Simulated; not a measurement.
**CH₄Ge: one molecule under many settings**

Aim: run CH₄Ge under a spread of inputs, and see what each costs and gives.

The runs use an electronic-structure code, Gaussian basis; the settings change from run to run.

## Step 1: The molecule

The structure was relaxed beforehand with PBE0-D4 in a triple-zeta def2 set.

SMILES `[CH3][GeH]`, 6 atoms, charge 0, spin multiplicity 1.

Atoms are counted from 1 here; the program's logs count them from 0.

Bond lengths: C1–Ge2 1.989 Å, C1–H3 1.096 Å, C1–H4 1.090 Å, C1–H5 1.095 Å, Ge2–H6 1.601 Å. Angles: Ge2–C1–H3 109.2°, Ge2–C1–H4 112.8°, Ge2–C1–H5 109.6°, H3–C1–H4 109.3°, H3–C1–H5 106.2°, H4–C1–H5 109.4°, C1–Ge2–H6 93.1°.

## Step 2: BCCD(T)/aug-cc-pVTZ

Set apart from the defaults: atoms shaken by 0.03 Å.

File in.yaml:

```yaml
crystal:
  periodic: [false, false, false]
  atoms:
    - {symbol: C, position_ang: [-0.056203, -0.421236, -0.352723]}
    - {symbol: Ge, position_ang: [0.811570, 0.246413, 1.246433]}
    - {symbol: H, position_ang: [-1.152026, -0.419198, -0.211684]}
    - {symbol: H, position_ang: [0.225820, -1.415410, -0.731701]}
    - {symbol: H, position_ang: [0.109485, 0.284216, -1.192144]}
    - {symbol: H, position_ang: [0.031278, 1.639021, 1.207657]}
basis:
  gaussian: {orbitals: aug-cc-pVTZ}
hamiltonian: {xc: {name: HF}}
correlation: {method: bccd_t}
```

Command:

```bash
$ dft run in.yaml --threads 2 --pin off --events-out ev --progress --plain --max-ram 32768MiB --backend cuda --devices 0, --max-vram 18GiB
```

Standard output:

```text
Functional definition: HF
  name "HF"
  cite "Fock, Z. Phys. 61, 126 (1930) doi:10.1007/BF01340294"
  parent pbe
  exchange = exact_x
  correlation = 0
1132 factors; integrals over basis functions are off by at most 1.2e-3 eV
mean field evaluation 1: about -57565.3146 eV, gradient 2.9e1 eV
mean field evaluation 2: about -57565.3372 eV, gradient 2.9e1 eV
mean field evaluation 4: about -57567.6049 eV, gradient 2.4e0 eV
mean field evaluation 8: about -57567.6419 eV, gradient 1.8e-1 eV
mean field evaluation 16: about -57567.6115 eV, gradient 4.6e-1 eV
mean field -57567.64209737 eV, -2115.5718263290 hartree, gradient 7.1e-6 eV, S^2 0.000000; 0 other end points of the search recorded, 0 dependent functions left out; unrestricted orbitals would lower it
10 core orbitals not correlated: weight in the atoms' cores, before any rotation towards them, 1.000 or more for the frozen orbitals, at most 0.000 for the correlated occupied ones
reference -57567.64209737 eV, -2115.5718263290 hartree; 11, 11 occupied and 176, 176 virtual orbitals, 1132 factors
second order -10.06598431 eV of doubles, -0.00000000 eV of singles
cycle   1  -10.43697716 eV  change   -3.7e-1 eV  update   8.0e-2
cycle   2  -10.78114753 eV  change   -3.4e-1 eV  update   2.8e-2
cycle   3  -10.82268575 eV  change   -4.2e-2 eV  update   1.3e-2
cycle   4  -10.81967229 eV  change    3.0e-3 eV  update   4.2e-3
cycle   5  -10.81827008 eV  change    1.4e-3 eV  update   1.4e-3
cycle   6  -10.81839651 eV  change   -1.3e-4 eV  update   4.8e-4
cycle   7  -10.81836548 eV  change    3.1e-5 eV  update   1.7e-4
cycle   8  -10.81839731 eV  change   -3.2e-5 eV  update   5.6e-5
cycle   9  -10.81842714 eV  change   -3.0e-5 eV  update   1.7e-5
cycle  10  -10.81842111 eV  change    6.0e-6 eV  update   6.3e-6
perturbative correction -0.48358575 eV, -0.0177714484 hartree
Total energy: -57578.94410423 eV, -2115.9871674204 hartree
```

Run time: 6 s. Hardware: 1 × H100 (card shared with other runs) with 2 threads of AMD EPYC 7R13, shared host; peak host memory 0.8 GiB.

## Step 3: r2SCANh/aug-pcseg-2

Set apart from the defaults: finite nuclei, a point charge of 1.00 e beside it.

File in.yaml:

```yaml
crystal:
  periodic: [false, false, false]
  atoms:
    - {symbol: C, position_ang: [-0.069976, -0.410590, -0.393963]}
    - {symbol: Ge, position_ang: [0.842014, 0.242547, 1.248910]}
    - {symbol: H, position_ang: [-1.152732, -0.422076, -0.225737]}
    - {symbol: H, position_ang: [0.258968, -1.405579, -0.693181]}
    - {symbol: H, position_ang: [0.104250, 0.293009, -1.215314]}
    - {symbol: H, position_ang: [0.059577, 1.638689, 1.232985]}
basis:
  gaussian: {orbitals: aug-pcseg-2, nuclear_model: gaussian, point_charges: [{charge: 1.00, position_ang: [4.434, -0.137, -0.599]}]}
hamiltonian: {xc: {name: r2SCANh}}
output: {forces: true}
```

Command:

```bash
$ dft run in.yaml --threads 2 --pin off --events-out ev --progress --plain --max-ram 32768MiB --backend cpu
```

Standard output:

```text
Functional definition: r2SCANh
  name "r2SCANh"
  cite "Bursch, Neugebauer, Ehlert & Grimme, J. Chem. Phys. 156, 134105 (2022) doi:10.1063/5.0086040"
  cite "Furness, Kaplan, Ning, Perdew & Sun, J. Phys. Chem. Lett. 11, 8208 (2020) doi:10.1021/acs.jpclett.0c02405"
  cite "Furness, Kaplan, Ning, Perdew & Sun, J. Phys. Chem. Lett. 11, 9248 (2020) doi:10.1021/acs.jpclett.0c03077"
  parent r2scan
  parameter a = 0.1
  parameter k0 = 0.174
  parameter k1 = 0.065
  parameter a1 = 4.9479
  exchange = (1 - a)*r2scan_x(k0 = k0, k1 = k1, a1 = a1) + a*exact_x
  correlation = r2scan_c
893 factors; their error is unknown
mean field evaluation 1: about -57611.0047 eV, gradient 5.9e1 eV
mean field evaluation 2: about -57586.9027 eV, gradient 8.6e1 eV
mean field evaluation 4: about -57618.9546 eV, gradient 8.6e0 eV
mean field evaluation 8: about -57619.1232 eV, gradient 1.5e-1 eV
mean field evaluation 16: about -57619.2034 eV, gradient 4.3e-4 eV
mean field -57619.20335608 eV, -2117.4666676372 hartree, gradient 2.1e-5 eV, S^2 0.000000; 0 other end points of the search recorded, 0 dependent functions left out
the calculation of the forces begins
reference -57619.20338502 eV, -2117.4666687006 hartree; 21, 21 occupied and 176, 176 virtual orbitals, 893 factors
Total energy: -57619.20338502 eV, -2117.4666687006 hartree
Atom 0 at    -0.069976    -0.410590    -0.393963 Å, force     0.002305    -0.322128     0.411502 eV/Å
Atom 1 at     0.842014     0.242547     1.248910 Å, force     0.102689     0.533811    -1.094291 eV/Å
Atom 2 at    -1.152732    -0.422076    -0.225737 Å, force     0.121901    -0.009644    -0.107476 eV/Å
Atom 3 at     0.258968    -1.405579    -0.693181 Å, force    -0.080962     0.084495     0.020868 eV/Å
Atom 4 at     0.104250     0.293009    -1.215314 Å, force     0.039595     0.107398     0.123001 eV/Å
Atom 5 at     0.059577     1.638689     1.232985 Å, force     0.171589    -0.379135     0.348556 eV/Å
Dipole moment:    -0.761989     0.001258     0.094942 e Å
```

It took 15 s on 2 threads of AMD EPYC 7R13, shared host.

Largest force 1.222 eV/Å, dipole 3.69 D.

## Step 4: B97M-V/def2-SVPD

Options: multiplicity 3, coordinates scaled by 0.96.

File in.yaml:

```yaml
crystal:
  periodic: [false, false, false]
  atoms:
    - {symbol: C, position_ang: [-0.067177, -0.394166, -0.378205]}
    - {symbol: Ge, position_ang: [0.808334, 0.232845, 1.198954]}
    - {symbol: H, position_ang: [-1.106623, -0.405193, -0.216708]}
    - {symbol: H, position_ang: [0.248610, -1.349356, -0.665453]}
    - {symbol: H, position_ang: [0.100080, 0.281289, -1.166702]}
    - {symbol: H, position_ang: [0.057194, 1.573142, 1.183666]}
basis:
  gaussian: {orbitals: def2-SVPD}
magnetization: {spin_polarized: true, initial_magnetization: 2}
hamiltonian: {xc: {name: B97M-V}}
```

The command is unchanged.

Standard output:

```text
Functional definition: B97M-V
  name "B97M-V"
  cite "Mardirossian & Head-Gordon, J. Chem. Phys. 142, 074111 (2015) doi:10.1063/1.4907719"
  cite "Becke, J. Chem. Phys. 107, 8554 (1997) doi:10.1063/1.475007"
  cite "Vydrov & Van Voorhis, J. Chem. Phys. 133, 244103 (2010) doi:10.1063/1.3521275"
  # Of w^i u^j: cxij and so on, Table III.
  parameter cx00 = 1.000
  parameter cx01 = 1.308
  parameter cx02 = 1.901
  parameter cx10 = 0.416
  parameter cx11 = 3.070
  parameter css00 = 1.000
  parameter css02 = -1.855
  parameter css10 = -5.668
  parameter css32 = -20.497
  parameter css42 = -20.364
  parameter cos00 = 1.000
  parameter cos01 = 1.573
  parameter cos03 = -6.298
  parameter cos10 = 2.535
  parameter cos32 = -6.427
  parameter b = 6.0
  parameter c = 0.01
  gx(w, u) = cx00 + cx01*u + cx02*u^2 + (cx10 + cx11*u)*w
  gss(w, u) = css00 + css02*u^2 + css10*w + (css32*w^3 + css42*w^4)*u^2
  gos(w, u) = cos00 + cos01*u + cos03*u^3 + cos10*w + cos32*w^3*u^2
  exchange = spin_sum(e_x_unif_s*gx(b97_w, b97_u_x))
  correlation = spin_sum(e_c_pw_mod_same_spin*gss(b97_w, b97_u_same))
      + integral(e_c_pw_mod_opposite_spin*gos(b97_w_opposite, b97_u_opposite)) + vv10(b, c)
834 factors; their error is unknown
mean field evaluation 1: about -57592.7989 eV, gradient 3.5e1 eV
mean field evaluation 2: about -57578.2287 eV, gradient 5.5e1 eV
mean field evaluation 4: about -57599.0369 eV, gradient 1.5e0 eV
mean field evaluation 8: about -57599.0623 eV, gradient 2.7e-2 eV
mean field evaluation 16: about -57599.0335 eV, gradient 3.9e-5 eV
mean field -57599.03349669 eV, -2116.7254389761 hartree, gradient 3.9e-5 eV, S^2 2.002203; 0 other end points of the search recorded, 0 dependent functions left out
reference -57599.03354610 eV, -2116.7254407920 hartree; 22, 20 occupied and 68, 70 virtual orbitals, 834 factors
Total energy: -57599.03354610 eV, -2116.7254407920 hartree
```

Run time: 11 s. Hardware: 2 threads of AMD EPYC 7R13, shared host.

⟨S²⟩ 2.002.

## Step 5: B97/STO-3G

This run has atoms shaken by 0.03 Å, a grid of angular degree 23, a point charge of 2.00 e beside it, the search for lower states set to full.

File in.yaml:

```yaml
crystal:
  periodic: [false, false, false]
  atoms:
    - {symbol: C, position_ang: [-0.085821, -0.435993, -0.433310]}
    - {symbol: Ge, position_ang: [0.826825, 0.179725, 1.275539]}
    - {symbol: H, position_ang: [-1.159769, -0.376505, -0.208022]}
    - {symbol: H, position_ang: [0.303848, -1.506213, -0.711344]}
    - {symbol: H, position_ang: [0.120857, 0.279273, -1.216233]}
    - {symbol: H, position_ang: [0.095826, 1.610288, 1.233736]}
basis:
  gaussian: {orbitals: STO-3G, final_grid: {core_spheres: 8, valence_spheres: 7, degree: 23}, point_charges: [{charge: 2.00, position_ang: [4.770, -0.665, -0.142]}]}
hamiltonian: {xc: {name: B97}}
scf: {lower_state_search: full}
```

The command is unchanged.

Standard output:

```text
Functional definition: B97
  name "B97"
  cite "Becke, J. Chem. Phys. 107, 8554 (1997) doi:10.1063/1.475007"
  parameter cx = 0.1943
  parameter cx0 = 0.8094
  parameter cx1 = 0.5073
  parameter cx2 = 0.7481
  parameter css0 = 0.1737
  parameter css1 = 2.3487
  parameter css2 = -2.4868
  parameter cos0 = 0.9454
  parameter cos1 = 0.7471
  parameter cos2 = -4.5961
  exchange = spin_sum(e_x_unif_s*poly(b97_u_x, cx0, cx1, cx2)) + cx*exact_x
  correlation = spin_sum(e_c_pw_same_spin*poly(b97_u_same, css0, css1, css2))
      + integral(e_c_pw_opposite_spin*poly(b97_u_opposite, cos0, cos1, cos2))
299 factors; integrals over basis functions are off by at most 3.4e-5 eV
mean field evaluation 1: about -56904.6379 eV, gradient 7.0e1 eV
mean field evaluation 2: about -56904.6099 eV, gradient 7.0e1 eV
mean field evaluation 4: about -56948.2018 eV, gradient 2.8e1 eV
mean field evaluation 8: about -56950.5472 eV, gradient 5.9e-1 eV
mean field evaluation 16: about -56950.5567 eV, gradient 2.6e-3 eV
mean field evaluation 32: about -56950.4329 eV, gradient 2.1e0 eV
mean field -56950.55674703 eV, -2092.8943579795 hartree, gradient 4.1e-5 eV, S^2 0.000000; 4 other end points of the search recorded, 0 dependent functions left out
reference -56950.55675593 eV, -2092.8943583066 hartree; 21, 21 occupied and 6, 6 virtual orbitals, 299 factors
Total energy: -56950.55675593 eV, -2092.8943583066 hartree
```

It took 2.1 s on 2 threads of AMD EPYC 7R13, shared host.

## Step 6: rPW86-PBE/def2-TZVPD

Options: charge +1, multiplicity 2, restricted open-shell orbitals, D4 dispersion.

File in.yaml:

```yaml
crystal:
  periodic: [false, false, false]
  atoms:
    - {symbol: C, position_ang: [-0.069976, -0.410590, -0.393963]}
    - {symbol: Ge, position_ang: [0.842014, 0.242547, 1.248910]}
    - {symbol: H, position_ang: [-1.152732, -0.422076, -0.225737]}
    - {symbol: H, position_ang: [0.258968, -1.405579, -0.693181]}
    - {symbol: H, position_ang: [0.104250, 0.293009, -1.215314]}
    - {symbol: H, position_ang: [0.059577, 1.638689, 1.232985]}
basis:
  gaussian: {orbitals: def2-TZVPD}
total_charge: 1
magnetization: {spin_polarized: false, initial_magnetization: 1}
hamiltonian: {xc: {name: rPW86-PBE}, dispersion: d4}
output: {forces: true}
```

The command is unchanged.

Standard output:

```text
Functional definition: rPW86-PBE
  name "rPW86-PBE"
  cite "Murray, Lee & Langreth, J. Chem. Theory Comput. 5, 2754 (2009) doi:10.1021/ct900365q"
  cite "Perdew, Burke & Ernzerhof, Phys. Rev. Lett. 77, 3865 (1996) doi:10.1103/PhysRevLett.77.3865"
  parent pbe
  exchange = rpw86_x
  correlation = pbe_c
751 factors; their error is unknown
mean field evaluation 1: about -57613.2900 eV, gradient 9.8e1 eV
mean field evaluation 2: about -57494.3183 eV, gradient 1.6e2 eV
mean field evaluation 4: about -57634.8607 eV, gradient 2.1e1 eV
mean field evaluation 8: about -57635.7361 eV, gradient 2.3e-1 eV
mean field evaluation 16: about -57635.7174 eV, gradient 3.2e-3 eV
mean field evaluation 32: about -57564.2060 eV, gradient 5.1e1 eV
mean field -57635.71741801 eV, -2118.0735482194 hartree, gradient 2.4e-5 eV, S^2 0.750000; 2 other end points of the search recorded, 0 dependent functions left out
the calculation of the forces begins
reference -57635.71750671 eV, -2118.0735514793 hartree; 21, 20 occupied and 106, 107 virtual orbitals, 751 factors
Total energy: -57635.78885626 eV, -2118.0761735266 hartree
Atom 0 at    -0.069976    -0.410590    -0.393963 Å, force     0.438730    -1.363916    -0.389563 eV/Å
Atom 1 at     0.842014     0.242547     1.248910 Å, force    -1.182864     0.703827    -1.033176 eV/Å
Atom 2 at    -1.152732    -0.422076    -0.225737 Å, force    -0.157549     0.071751     0.602314 eV/Å
Atom 3 at     0.258968    -1.405579    -0.693181 Å, force    -0.059906    -0.084988    -0.137286 eV/Å
Atom 4 at     0.104250     0.293009    -1.215314 Å, force     0.458397     0.427194     0.129395 eV/Å
Atom 5 at     0.059577     1.638689     1.232985 Å, force     0.503193     0.246131     0.828315 eV/Å
Dipole moment:    -0.041911    -0.034266    -0.077398 e Å
```

Wall time 16 s (2 threads of AMD EPYC 7R13, shared host).

Largest force 1.721 eV/Å.

(Part 1 of 2 ends here.)
